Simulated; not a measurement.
# Cl₂H₄N₂Zr: Born-Oppenheimer dynamics

What does Cl₂H₄N₂Zr do in its first 15 fs with a Nosé-Hoover thermostat, with the temperature set to 700 K?

Computed with an electronic-structure code, Gaussian basis. Level: r2SCAN/def2-SVP with D3(BJ) dispersion.

**1. The geometry**

The structure was relaxed beforehand with PBE0-D4 in a triple-zeta def2 set. Zr takes the def2 core potential; no spin-orbit term is included.

SMILES `[NH2][Zr]([NH2])([Cl])[Cl]`, 9 atoms, charge 0, spin multiplicity 1.

Atoms are counted from 1 here; the program's logs count them from 0.

Bond lengths: N1–Zr2 2.010 Å, N1–H6 1.012 Å, N1–H7 1.010 Å, Zr2–N3 2.006 Å, Zr2–Cl4 2.363 Å, Zr2–Cl5 2.363 Å, N3–H8 1.012 Å, N3–H9 1.012 Å. Angles: Zr2–N1–H6 124.2°, Zr2–N1–H7 126.6°, H6–N1–H7 109.2°, N1–Zr2–N3 105.2°, N1–Zr2–Cl4 108.7°, N1–Zr2–Cl5 108.7°, N3–Zr2–Cl4 110.4°, N3–Zr2–Cl5 110.4°, Cl4–Zr2–Cl5 113.1°, Zr2–N3–H8 125.3°, Zr2–N3–H9 125.3°, H8–N3–H9 109.1°.

**2. The run**

in.yaml reads:

```yaml
crystal:
  periodic: [false, false, false]
  atoms:
    - {symbol: N, position_ang: [-1.401143, 0.828974, 0.435730]}
    - {symbol: Zr, position_ang: [0.489997, 0.148038, 0.430692]}
    - {symbol: N, position_ang: [0.603189, -1.080185, -1.150698]}
    - {symbol: Cl, position_ang: [0.869293, -1.049852, 2.431943]}
    - {symbol: Cl, position_ang: [1.954616, 1.981747, 0.154774]}
    - {symbol: H, position_ang: [-1.771600, 1.475706, 1.120641]}
    - {symbol: H, position_ang: [-2.127688, 0.593031, -0.224975]}
    - {symbol: H, position_ang: [0.464132, -2.082281, -1.123184]}
    - {symbol: H, position_ang: [0.919193, -0.815168, -2.074923]}
basis:
  gaussian: {orbitals: def2-SVP}
hamiltonian: {xc: {name: r2SCAN}, dispersion: d3bj}
md: {timestep: 0.5 fs, n_steps: 30, ensemble: nvt_nose_hoover, temperature: 700, initial_velocities: maxwell_boltzmann, seed: 202}
```

On the command line:

```
$ dft run in.yaml --threads 4 --pin off --events-out ev --progress --plain --max-ram 10444MiB
```

Standard output:

```text
Warning: the engine holds no damping parameters fitted to this dispersion correction and functional, so the run takes those fitted to r2scan beside the three-body term, which d3bj leaves out (hamiltonian.dispersion, under Limitations)
Functional definition: r2SCAN
  name "r2SCAN"
  cite "Furness, Kaplan, Ning, Perdew & Sun, J. Phys. Chem. Lett. 11, 8208 (2020) doi:10.1021/acs.jpclett.0c02405"
  cite "Furness, Kaplan, Ning, Perdew & Sun, J. Phys. Chem. Lett. 11, 9248 (2020) doi:10.1021/acs.jpclett.0c03077"
  parent r2scan
  parameter k0 = 0.174
  parameter k1 = 0.065
  parameter a1 = 4.9479
  exchange = r2scan_x(k0 = k0, k1 = k1, a1 = a1)
  correlation = r2scan_c
1244 factors; their error is unknown
mean field evaluation 1: about -29350.2808 eV, gradient 8.5e1 eV
mean field evaluation 2: about -29235.3775 eV, gradient 2.1e2 eV
mean field evaluation 4: about -29363.8422 eV, gradient 2.2e1 eV
mean field evaluation 8: about -29365.1946 eV, gradient 1.4e-1 eV
mean field evaluation 16: about -29365.1409 eV, gradient 3.3e-4 eV
mean field -29365.14093449 eV, -1079.1490249351 hartree, gradient 2.1e-5 eV, S^2 0.000000; 0 other end points of the search recorded, 0 dependent functions left out
the calculation of the forces begins
reference -29365.14096967 eV, -1079.1490262280 hartree; 32, 32 occupied and 83, 83 virtual orbitals, 1244 factors
md step     0: t =     0.00 fs  T =   700.0 K  F+E_penalty+E_count = -29365.21212600 eV  E_kin = 0.633374 eV  conserved = -29364.57875201 eV  (31 SCF iters)
these checks for a lower state are left out or cut short: starts, cluster_reference, orbital_swaps, neighbouring_geometries, increment
1244 factors; their error is unknown
mean field -29365.12535340 eV, -1079.1484523405 hartree, gradient 1.0e-5 eV, S^2 0.000000; 0 other end points of the search recorded, 0 dependent functions left out
the calculation of the forces begins
reference -29365.12538857 eV, -1079.1484536332 hartree; 32, 32 occupied and 83, 83 virtual orbitals, 1244 factors
md step     1: t =     0.50 fs  T =   683.3 K  F+E_penalty+E_count = -29365.19658412 eV  E_kin = 0.618287 eV  conserved = -29364.57829682 eV  (34 SCF iters)
these checks for a lower state are left out or cut short: starts, cluster_reference, orbital_swaps, neighbouring_geometries, increment
1244 factors; their error is unknown
mean field evaluation 32: about -29365.0890 eV, gradient 1.0e-5 eV
mean field -29365.08903288 eV, -1079.1471175861 hartree, gradient 1.0e-5 eV, S^2 0.000000; 0 other end points of the search recorded, 0 dependent functions left out
the calculation of the forces begins
reference -29365.08906805 eV, -1079.1471188784 hartree; 32, 32 occupied and 83, 83 virtual orbitals, 1244 factors
md step     2: t =     1.00 fs  T =   644.3 K  F+E_penalty+E_count = -29365.16029696 eV  E_kin = 0.582965 eV  conserved = -29364.57733295 eV  (34 SCF iters)
[... from here on, the SCF cycles and remarks between the steps are left out ...]
md step     3: t =     1.50 fs  T =   598.5 K  F+E_penalty+E_count = -29365.11794858 eV  E_kin = 0.541565 eV  conserved = -29364.57638778 eV  (33 SCF iters)
md step     4: t =     2.00 fs  T =   561.6 K  F+E_penalty+E_count = -29365.08408888 eV  E_kin = 0.508165 eV  conserved = -29364.57593438 eV  (32 SCF iters)
md step     5: t =     2.50 fs  T =   541.4 K  F+E_penalty+E_count = -29365.06592208 eV  E_kin = 0.489839 eV  conserved = -29364.57610493 eV  (33 SCF iters)
md step     6: t =     3.00 fs  T =   535.5 K  F+E_penalty+E_count = -29365.06115295 eV  E_kin = 0.484536 eV  conserved = -29364.57665579 eV  (33 SCF iters)
md step     7: t =     3.50 fs  T =   535.2 K  F+E_penalty+E_count = -29365.06143093 eV  E_kin = 0.484270 eV  conserved = -29364.57722104 eV  (34 SCF iters)
md step     8: t =     4.00 fs  T =   530.9 K  F+E_penalty+E_count = -29365.05782172 eV  E_kin = 0.480332 eV  conserved = -29364.57757752 eV  (33 SCF iters)
md step     9: t =     4.50 fs  T =   516.0 K  F+E_penalty+E_count = -29365.04443272 eV  E_kin = 0.466864 eV  conserved = -29364.57768978 eV  (33 SCF iters)
md step    10: t =     5.00 fs  T =   488.4 K  F+E_penalty+E_count = -29365.01931718 eV  E_kin = 0.441887 eV  conserved = -29364.57758868 eV  (34 SCF iters)
md step    11: t =     5.50 fs  T =   450.0 K  F+E_penalty+E_count = -29364.98422577 eV  E_kin = 0.407158 eV  conserved = -29364.57726773 eV  (33 SCF iters)
md step    12: t =     6.00 fs  T =   406.9 K  F+E_penalty+E_count = -29364.94463697 eV  E_kin = 0.368169 eV  conserved = -29364.57671235 eV  (34 SCF iters)
md step    13: t =     6.50 fs  T =   369.0 K  F+E_penalty+E_count = -29364.90963771 eV  E_kin = 0.333888 eV  conserved = -29364.57604190 eV  (34 SCF iters)
md step    14: t =     7.00 fs  T =   347.6 K  F+E_penalty+E_count = -29364.88973041 eV  E_kin = 0.314483 eV  conserved = -29364.57559164 eV  (34 SCF iters)
md step    15: t =     7.50 fs  T =   349.6 K  F+E_penalty+E_count = -29364.89165599 eV  E_kin = 0.316321 eV  conserved = -29364.57573835 eV  (33 SCF iters)
md step    16: t =     8.00 fs  T =   372.3 K  F+E_penalty+E_count = -29364.91294067 eV  E_kin = 0.336868 eV  conserved = -29364.57654462 eV  (34 SCF iters)
md step    17: t =     8.50 fs  T =   402.4 K  F+E_penalty+E_count = -29364.94119389 eV  E_kin = 0.364136 eV  conserved = -29364.57761120 eV  (33 SCF iters)
md step    18: t =     9.00 fs  T =   422.7 K  F+E_penalty+E_count = -29364.96014768 eV  E_kin = 0.382457 eV  conserved = -29364.57833924 eV  (32 SCF iters)
md step    19: t =     9.50 fs  T =   421.2 K  F+E_penalty+E_count = -29364.95867301 eV  E_kin = 0.381096 eV  conserved = -29364.57833065 eV  (33 SCF iters)
md step    20: t =    10.00 fs  T =   398.0 K  F+E_penalty+E_count = -29364.93684905 eV  E_kin = 0.360101 eV  conserved = -29364.57761149 eV  (33 SCF iters)
md step    21: t =    10.50 fs  T =   364.7 K  F+E_penalty+E_count = -29364.90558527 eV  E_kin = 0.329948 eV  conserved = -29364.57661029 eV  (33 SCF iters)
md step    22: t =    11.00 fs  T =   337.4 K  F+E_penalty+E_count = -29364.88009507 eV  E_kin = 0.305262 eV  conserved = -29364.57591451 eV  (32 SCF iters)
md step    23: t =    11.50 fs  T =   327.5 K  F+E_penalty+E_count = -29364.87102924 eV  E_kin = 0.296338 eV  conserved = -29364.57588293 eV  (33 SCF iters)
md step    24: t =    12.00 fs  T =   335.9 K  F+E_penalty+E_count = -29364.87902882 eV  E_kin = 0.303929 eV  conserved = -29364.57640925 eV  (33 SCF iters)
md step    25: t =    12.50 fs  T =   354.2 K  F+E_penalty+E_count = -29364.89611593 eV  E_kin = 0.320474 eV  conserved = -29364.57708284 eV  (33 SCF iters)
md step    26: t =    13.00 fs  T =   371.0 K  F+E_penalty+E_count = -29364.91169640 eV  E_kin = 0.335729 eV  conserved = -29364.57755465 eV  (35 SCF iters)
md step    27: t =    13.50 fs  T =   378.0 K  F+E_penalty+E_count = -29364.91796276 eV  E_kin = 0.341987 eV  conserved = -29364.57772182 eV  (34 SCF iters)
md step    28: t =    14.00 fs  T =   371.5 K  F+E_penalty+E_count = -29364.91183262 eV  E_kin = 0.336100 eV  conserved = -29364.57764557 eV  (35 SCF iters)
md step    29: t =    14.50 fs  T =   352.6 K  F+E_penalty+E_count = -29364.89434460 eV  E_kin = 0.319035 eV  conserved = -29364.57739162 eV  (33 SCF iters)
these checks for a lower state are left out or cut short: starts, cluster_reference, orbital_swaps, neighbouring_geometries, increment
1244 factors; their error is unknown
mean field -29364.79751731 eV, -1079.1364045866 hartree, gradient 1.3e-5 eV, S^2 0.000000; 0 other end points of the search recorded, 0 dependent functions left out
the calculation of the forces begins
reference -29364.79755231 eV, -1079.1364058728 hartree; 32, 32 occupied and 83, 83 virtual orbitals, 1244 factors
1244 factors; their error is unknown
mean field evaluation 256: about -29360.5084 eV, gradient 3.8e1 eV
mean field -29364.79751731 eV, -1079.1364045866 hartree, gradient 1.8e-5 eV, S^2 0.000000; 1 other end points of the search recorded, 0 dependent functions left out
the calculation of the forces begins
reference -29364.79755231 eV, -1079.1364058728 hartree; 32, 32 occupied and 83, 83 virtual orbitals, 1244 factors
md step    30: t =    15.00 fs  T =   326.0 K  F+E_penalty+E_count = -29364.86973429 eV  E_kin = 0.295016 eV  conserved = -29364.57696660 eV  (32 SCF iters)
Total energy: -29364.86976929 eV, -1079.1390597978 hartree
Atom 0 at    -1.330970     0.830329     0.421348 Å, force    -0.989404    -0.345920     0.064375 eV/Å
Atom 1 at     0.505676     0.119593     0.407556 Å, force     1.150348     1.397911     0.750243 eV/Å
Atom 2 at     0.465306    -1.048940    -1.160135 Å, force     0.444897    -0.015060    -2.605749 eV/Å
Atom 3 at     0.858030    -0.994076     2.437372 Å, force     0.098317    -0.451257     0.471438 eV/Å
Atom 4 at     1.950055     2.001548     0.209495 Å, force     0.039142     0.013592    -0.056173 eV/Å
Atom 5 at    -1.734937     1.354642     1.211420 Å, force    -0.263909    -0.337878    -0.613769 eV/Å
Atom 6 at    -1.958468     0.161401    -0.068540 Å, force    -0.110488     0.970288     0.569738 eV/Å
Atom 7 at     0.573437    -2.031707    -0.951478 Å, force     0.038370    -0.713947    -0.278838 eV/Å
Atom 8 at     0.682475    -0.849772    -2.184471 Å, force    -0.407273    -0.517731     1.698736 eV/Å
Dipole moment:    -0.474094    -0.448011    -0.478097 e Å
```

It took 3.3 min on 4 threads of Intel Xeon at 2.50GHz, shared host.

**3. Frames and traces**

One row in 2; energies are counted from the first frame:

```
time (fs)  T (K)  potential (meV)  conserved (meV)  N3–H8 (Å)
      0.0    700              0.0             0.00      1.012
      1.0    644             51.8             1.42      1.047
      2.0    562            128.0             2.82      1.072
      3.0    536            151.0             2.10      1.077
      4.0    531            154.3             1.17      1.062
      5.0    488            192.8             1.16      1.032
      6.0    407            267.5             2.04      0.999
      7.0    348            322.4             3.16      0.977
      8.0    372            299.2             2.21      0.979
      9.0    423            252.0             0.41      1.003
     10.0    398            275.3             1.14      1.037
     11.0    337            332.0             2.84      1.065
     12.0    336            333.1             2.34      1.077
     13.0    371            300.4             1.20      1.068
     14.0    371            300.3             1.11      1.043
     15.0    326            342.4             1.79      1.010
```

Positions (Å) and forces (eV/Å) at 15.0 fs:

```xyz
9

N    -1.331    0.830    0.421   -0.989   -0.346    0.064
Zr    0.506    0.120    0.408    1.150    1.398    0.750
N     0.465   -1.049   -1.160    0.445   -0.015   -2.606
Cl    0.858   -0.994    2.437    0.098   -0.451    0.471
Cl    1.950    2.002    0.209    0.039    0.014   -0.056
H    -1.735    1.355    1.211   -0.264   -0.338   -0.614
H    -1.958    0.161   -0.069   -0.110    0.970    0.570
H     0.573   -2.032   -0.951    0.038   -0.714   -0.279
H     0.682   -0.850   -2.184   -0.407   -0.518    1.699
```

**4. Results**

| quantity | value |
| --- | --- |
| length | 30 steps of 0.5 fs |
| temperature, first and last frame | 700, 326 K |
| temperature, second half | mean 368 K, from 326 to 423 K |
| swing of the potential | 342 meV |
| largest change of the conserved energy | 3.16 meV |
| range of N3–H8 | 0.975 to 1.077 Å |

**Reading.** From 700 K at the start the temperature swings between 326 and 700 K: with 9 atoms it has no steady value yet; starting near a minimum, about half of the kinetic energy flows into the potential. The conserved energy moves by 3.16 meV, 0.9 % of the potential's swing, so the step is short enough for this stretch. N3–H8 swings most, by 0.10 Å; no bond breaks. A run of 15 fs gives no averages.
